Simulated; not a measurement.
# In3Sb: a line through a two-coordinate scan

Aim: follow the energy of In₃Sb (Pm-3m, No. 221; 4 atoms in the cell) along one coordinate, volume per atom, with the other held at length along [111] over the lengths across it = 1.075.

Program: an electronic-structure code. Level of theory: DFT LDA, scalar-relativistic, plane waves, PAW. These are calculated values, not measurements.

72 further runs of the same task are left out: 72 set aside as unsound or not needed. Runs told in other sessions of the task aren't counted.

## Step 1: Starting point

It takes space group Pm-3m (No. 221, cubic). Conventional cell: a = 4.674 Å, b = 4.674 Å, c = 4.674 Å, α = 90.00°, β = 90.00°, γ = 90.00°. Around In (site symmetry 4/mmm) lie 8 In at 3.30 Å and 4 Sb at 3.30 Å. Around Sb (site symmetry m-3m) lie 12 In at 3.30 Å.

Coordinates:

```
In Sb
1.0
     4.67393    0.00000    0.00000
     0.00000    4.67393    0.00000
     0.00000    0.00000    4.67393
In Sb
3 1
Cartesian
  2.3370 2.3370 0.0000
  2.3370 0.0000 2.3370
  0.0000 2.3370 2.3370
  0.0000 0.0000 0.0000
```

It goes back to an entry of the Materials Project, which need not be the stable form.

It is the result of an earlier relaxation at this level (volume 25.53 Å³/atom; gap on the mesh: none (metal)).

## Step 2: What is varied

The energy is mapped over volume and the cell's shape.

- volume per atom: 11 values from 22.46 to 28.59 Å³
- length along [111] over the lengths across it, relative to the cubic cell: 11 values from 0.886 to 1.128

Nothing else is relaxed (symmetry fixes all fractional coordinates). Energies count from the relaxed crystal. Points are written as (first, second).

## Step 3: The run at (22.46 Å³, 1.075)

input.yaml

```yaml
crystal:
  lattice:
    - [4.4815711265, 0.1093066128, 0.1093066128]
    - [0.1093066128, 4.4815711265, 0.1093066128]
    - [0.1093066128, 0.1093066128, 4.4815711265]
  atoms:
    - { symbol: In, position: [0.5, 0.5, 0.0] }
    - { symbol: In, position: [0.5, 0.0, 0.5] }
    - { symbol: In, position: [0.0, 0.5, 0.5] }
    - { symbol: Sb, position: [0.0, 0.0, 0.0] }
basis:
  ecutwfc: 420
kpoints:
  mp_grid: { grid: [10, 10, 10] }
hamiltonian:
  xc: lda
  pseudopotentials: { kind: paw, paw: { folder: soft_1 } }
scf:
  occupations: { method: gaussian, width: 0.15 }
output:
  forces: true
  stress: true
  eigenvalues: true
```

Command:

```sh
$ dft run input.yaml --threads 2 --pin off --max-ram 4096MiB --backend cpu --events-out ev --progress --plain --runs-dir out
```

Output, cut to the lines that bear on the results:

```text
Warning: <dir> the record states the generating functional pbe (its physics header spells it `PBE`), which answers neither for hamiltonian.xc's functional nor for the lda family's — results may be inconsistent (PPs are generated against a specific XC)
[...]
Warning: RAYON_NUM_THREADS=2 ignored (pool sized by the plan → 2); use --threads N
[...]
Pseudopotentials: kind: paw
Pseudopotential: In, paw, valence charge 13, recommended cutoff 420 eV (normal), <dir>
Pseudopotential: Sb, paw, valence charge 15, recommended cutoff 420 eV (normal), <dir>
Functional definition: SPW92
[...]
Crystal: 4 atoms, lattice volume = 89.852 Å³
Basis set: ecut = 420 eV, 1767 PW (Γ)
Bands: 33, of which v1, the nominal top of the filled ones, is band 27 counted from 1 (26 counted from 0)
Symmetry: 12 space group operations
Space group: R-3m (ITA 166), of the structure as read, at distance tolerance 4.5e-5 Å
k-points: 116 of 1000
[...]
SCF iter   1: F=—  HF=-22707.303347 eV  |F-HF|=—  |Δ(HF+E_count)|=         —  Δρ=1.91e-2  dr2=5.73e-1  ethr=3.10e-3  ⟨swp⟩=7.3  Hψ=16106  notcnv=0  defer=9
[...]
SCF iter   8: F=-22707.074992 eV  HF=-22707.074992 eV  |F-HF|=3.30e-9  |Δ(HF+E_count)|=   7.55e-8  Δρ=2.08e-6  dr2=4.98e-9  ethr=1.85e-10  ⟨swp⟩=9.8  Hψ=17893  notcnv=0
[...]
SCF converged after 8 iterations
Free energy (F): -22707.074992 eV
[...]
E sigma→0 (E₀):  -22707.065109 eV
Entropy (-TS):   -0.019765 eV (-4.941 meV/atom)
Fermi energy:    12.926405 eV
[...]
--- Forces (eV/Å), atoms counted from 1 ---
  atom   1  In    -0.00000000    -0.00000000     0.00000000
  atom   2  In    -0.00000000     0.00000000    -0.00000000
  atom   3  In     0.00000000     0.00000000     0.00000000
  atom   4  Sb     0.00000000    -0.00000000     0.00000000
[...]
--- Stress (GPa, compression-positive) ---
        8.975797      -1.250629      -1.250629
       -1.250629       8.975797      -1.250629
       -1.250629      -1.250629       8.975797
  P = ⅓ Tr σ = 8.9758 GPa (89.758 kbar)
--- Band table (eV; the first three rows and the last of 116) ---
[...]
```

Run time: 2.7 s. Hardware: 2 threads of AMD EPYC 9R45 (Zen 5), shared host; peak memory 0.56 GiB.

On the map this point reads 82 meV/atom.

## Step 4: Point (23.08 Å³, 1.075)

Edit input.yaml of step 3 so:

```diff
@@ -2,5 +2,5 @@
   lattice:
-    - [4.4815711265, 0.1093066128, 0.1093066128]
-    - [0.1093066128, 4.4815711265, 0.1093066128]
-    - [0.1093066128, 0.1093066128, 4.4815711265]
+    - [4.5219721629, 0.110292004, 0.110292004]
+    - [0.110292004, 4.5219721629, 0.110292004]
+    - [0.110292004, 0.110292004, 4.5219721629]
   atoms:
@@ -23 +23,5 @@
   eigenvalues: true
+  write_density: true
+  write_potential: true
+  elf: true
+  volumetric_format: npy
```

Command:

```sh
$ dft run input.yaml --threads 2 --pin off --max-ram 4096MiB --backend cpu --events-out ev --progress --plain --runs-dir out
```

Output, cut to the lines that bear on the results:

```text
Warning: <dir> the record states the generating functional pbe (its physics header spells it `PBE`), which answers neither for hamiltonian.xc's functional nor for the lda family's — results may be inconsistent (PPs are generated against a specific XC)
[...]
Warning: RAYON_NUM_THREADS=2 ignored (pool sized by the plan → 2); use --threads N
[...]
Pseudopotentials: kind: paw
Pseudopotential: In, paw, valence charge 13, recommended cutoff 420 eV (normal), <dir>
Pseudopotential: Sb, paw, valence charge 15, recommended cutoff 420 eV (normal), <dir>
Functional definition: SPW92
[...]
Crystal: 4 atoms, lattice volume = 92.304 Å³
Basis set: ecut = 420 eV, 1821 PW (Γ)
Bands: 33, of which v1, the nominal top of the filled ones, is band 27 counted from 1 (26 counted from 0)
Symmetry: 12 space group operations
Space group: R-3m (ITA 166), of the structure as read, at distance tolerance 4.5e-5 Å
k-points: 116 of 1000
[...]
SCF iter   1: F=—  HF=-22707.419056 eV  |F-HF|=—  |Δ(HF+E_count)|=         —  Δρ=1.85e-2  dr2=5.69e-1  ethr=3.10e-3  ⟨swp⟩=7.3  Hψ=16041  notcnv=0  defer=7
[...]
SCF iter   8: F=-22707.194203 eV  HF=-22707.194203 eV  |F-HF|=3.46e-9  |Δ(HF+E_count)|=   9.56e-8  Δρ=2.33e-6  dr2=5.55e-9  ethr=1.85e-10  ⟨swp⟩=14.0  Hψ=30215  notcnv=0
[...]
SCF converged after 8 iterations
Free energy (F): -22707.194203 eV
[...]
E sigma→0 (E₀):  -22707.184021 eV
Entropy (-TS):   -0.020362 eV (-5.091 meV/atom)
Fermi energy:    12.451999 eV
[...]
--- Forces (eV/Å), atoms counted from 1 ---
  atom   1  In     0.00000000     0.00000000    -0.00000000
  atom   2  In     0.00000000     0.00000000    -0.00000000
  atom   3  In     0.00000000     0.00000000     0.00000000
  atom   4  Sb     0.00000000     0.00000000     0.00000000
[...]
--- Stress (GPa, compression-positive) ---
        6.660038      -1.068507      -1.068507
       -1.068507       6.660038      -1.068507
       -1.068507      -1.068507       6.660038
  P = ⅓ Tr σ = 6.6600 GPa (66.600 kbar)
--- Band table (eV; the first three rows and the last of 116) ---
[...]
```

Wall time 3.5 s (2 threads of AMD EPYC 9R45 (Zen 5), shared host); peak memory 0.58 GiB.

The maps below are laid out on this run's own conventional cell (a, b, c = 6.239, 6.239, 8.214 Å).

Density in a lattice plane of the grid's cell (edges 6.24 and 6.24 Å, at 0.000 of the third edge), which holds In and Sb.

Ten even steps from '0' (0.14 e/Å³) to '9' (15.66 e/Å³):
```
631000000134431000000146
200000000122200000000123
000000000000000000000000
000000000000000000000000
000000000000000000000000
000000000000000000000000
000000000000000000000000
222100000000222100000000
443100000013443100000013
652000000025652000000025
431000000134431000000134
200000000122200000000122
000000000000000000000000
000000000000000000000000
000000000000000000000000
000000000000000000000000
000000000000000000000000
232100000000222100000000
664100000013443100000013
973000000025652000000037
```
Columns run along the first of these edges and rows up along the second, over one cell in 24 and 20 even steps from the bottom left corner. Atoms in the plane (fractional): In at (0.50, 0.00), In at (0.50, 0.50), In at (0.00, 0.50), Sb at (0.00, 0.00).

ELF in the same plane.

Ten even steps from '0' (0.01) to '9' (0.46):
```
126998655410014556898510
479986555422355557998633
899865555655555557999877
997655555555555557899999
765555555555555556789998
555555555555555555667766
555655555555555555555555
322465555555322455555555
001455555541001455555541
001555555510001555555510
014555555410014555555410
355555555422355555556422
555555555555555555555655
566776655555555555555555
789998765555555555555556
999999875555555555555679
877899975555555655556899
433689975555322455568997
101589865541001455689962
212799755510001555799721
```
Columns run along the first of these edges and rows up along the second, over one cell in 24 and 20 even steps from the bottom left corner. Atoms in the plane (fractional): In at (0.50, 0.00), In at (0.50, 0.50), In at (0.00, 0.50), Sb at (0.00, 0.00).

Both are smooth fields of the valence electrons: close to the nuclei they are not physical.

Maxima of ELF outside the ion cores: 0.49 on the Sb–In line, 1.2 Å from Sb; 0.49 beside Sb, off the lines to its neighbours, 1.3 Å from Sb.

That is 52 meV/atom from the zero.

## Step 5: Grid point (23.69 Å³, 1.075)

Edit input.yaml of step 4 so:

```diff
@@ -2,5 +2,5 @@
   lattice:
-    - [4.5219721629, 0.110292004, 0.110292004]
-    - [0.110292004, 4.5219721629, 0.110292004]
-    - [0.110292004, 0.110292004, 4.5219721629]
+    - [4.561599712, 0.1112585296, 0.1112585296]
+    - [0.1112585296, 4.561599712, 0.1112585296]
+    - [0.1112585296, 0.1112585296, 4.561599712]
   atoms:
@@ -23,5 +23 @@
   eigenvalues: true
-  write_density: true
-  write_potential: true
-  elf: true
-  volumetric_format: npy
```

Command:

```sh
$ dft run input.yaml --threads 2 --pin off --max-ram 4096MiB --backend cpu --events-out ev --progress --plain --runs-dir out
```

Output, cut to the lines that bear on the results:

```text
Warning: <dir> the record states the generating functional pbe (its physics header spells it `PBE`), which answers neither for hamiltonian.xc's functional nor for the lda family's — results may be inconsistent (PPs are generated against a specific XC)
[...]
Warning: RAYON_NUM_THREADS=2 ignored (pool sized by the plan → 2); use --threads N
[...]
Pseudopotentials: kind: paw
Pseudopotential: In, paw, valence charge 13, recommended cutoff 420 eV (normal), <dir>
Pseudopotential: Sb, paw, valence charge 15, recommended cutoff 420 eV (normal), <dir>
Functional definition: SPW92
[...]
Crystal: 4 atoms, lattice volume = 94.752 Å³
Basis set: ecut = 420 eV, 1845 PW (Γ)
Bands: 33, of which v1, the nominal top of the filled ones, is band 27 counted from 1 (26 counted from 0)
Symmetry: 12 space group operations
Space group: R-3m (ITA 166), of the structure as read, at distance tolerance 4.6e-5 Å
k-points: 116 of 1000
[...]
SCF iter   1: F=—  HF=-22707.501383 eV  |F-HF|=—  |Δ(HF+E_count)|=         —  Δρ=1.79e-2  dr2=5.64e-1  ethr=3.10e-3  ⟨swp⟩=7.2  Hψ=15965  notcnv=0  defer=9
[...]
SCF iter   8: F=-22707.280365 eV  HF=-22707.280365 eV  |F-HF|=8.01e-9  |Δ(HF+E_count)|=   1.36e-7  Δρ=2.73e-6  dr2=8.64e-9  ethr=1.85e-10  ⟨swp⟩=10.3  Hψ=18643  notcnv=0
[...]
SCF converged after 8 iterations
Free energy (F): -22707.280365 eV
[...]
E sigma→0 (E₀):  -22707.270079 eV
Entropy (-TS):   -0.020572 eV (-5.143 meV/atom)
Fermi energy:    12.002758 eV
[...]
--- Forces (eV/Å), atoms counted from 1 ---
  atom   1  In     0.00000000     0.00000000    -0.00000000
  atom   2  In     0.00000000    -0.00000000    -0.00000000
  atom   3  In    -0.00000000    -0.00000000     0.00000000
  atom   4  Sb     0.00000000     0.00000000    -0.00000000
[...]
--- Stress (GPa, compression-positive) ---
        4.666853      -0.910860      -0.910860
       -0.910860       4.666853      -0.910860
       -0.910860      -0.910860       4.666853
  P = ⅓ Tr σ = 4.6669 GPa (46.669 kbar)
--- Band table (eV; the first three rows and the last of 116) ---
[...]
```

Wall time 2.9 s (2 threads of AMD EPYC 9R45 (Zen 5), shared host); peak memory 0.56 GiB.

Energy on the map's scale: 30 meV/atom.

## Step 6: Grid point (24.30 Å³, 1.075)

Edit input.yaml of step 5 so:

```diff
@@ -2,5 +2,5 @@
   lattice:
-    - [4.561599712, 0.1112585296, 0.1112585296]
-    - [0.1112585296, 4.561599712, 0.1112585296]
-    - [0.1112585296, 0.1112585296, 4.561599712]
+    - [4.6006135714, 0.1122100871, 0.1122100871]
+    - [0.1122100871, 4.6006135714, 0.1122100871]
+    - [0.1122100871, 0.1122100871, 4.6006135714]
   atoms:
```

Command:

```sh
$ dft run input.yaml --threads 2 --pin off --max-ram 4096MiB --backend cpu --events-out ev --progress --plain --runs-dir out
```

Output, cut to the lines that bear on the results:

```text
[...]
SCF converged after 8 iterations
Free energy (F): -22707.338261 eV
[...]
E sigma→0 (E₀):  -22707.328052 eV
Entropy (-TS):   -0.020419 eV (-5.105 meV/atom)
Fermi energy:    11.575025 eV
[...]
--- Forces (eV/Å), atoms counted from 1 ---
  atom   1  In     0.00000000    -0.00000000     0.00000000
  atom   2  In    -0.00000000     0.00000000    -0.00000000
  atom   3  In     0.00000000     0.00000000     0.00000000
  atom   4  Sb     0.00000000    -0.00000000     0.00000000
[...]
--- Stress (GPa, compression-positive) ---
        2.940360      -0.775885      -0.775885
       -0.775885       2.940360      -0.775885
       -0.775885      -0.775885       2.940360
  P = ⅓ Tr σ = 2.9404 GPa (29.404 kbar)
--- Band table (eV; the first three rows and the last of 116) ---
[...]
```

Wall time 2.9 s (2 threads of AMD EPYC 9R45 (Zen 5), shared host); peak memory 0.57 GiB.

That is 16 meV/atom from the zero.

(Part 1 of 2 ends here.)
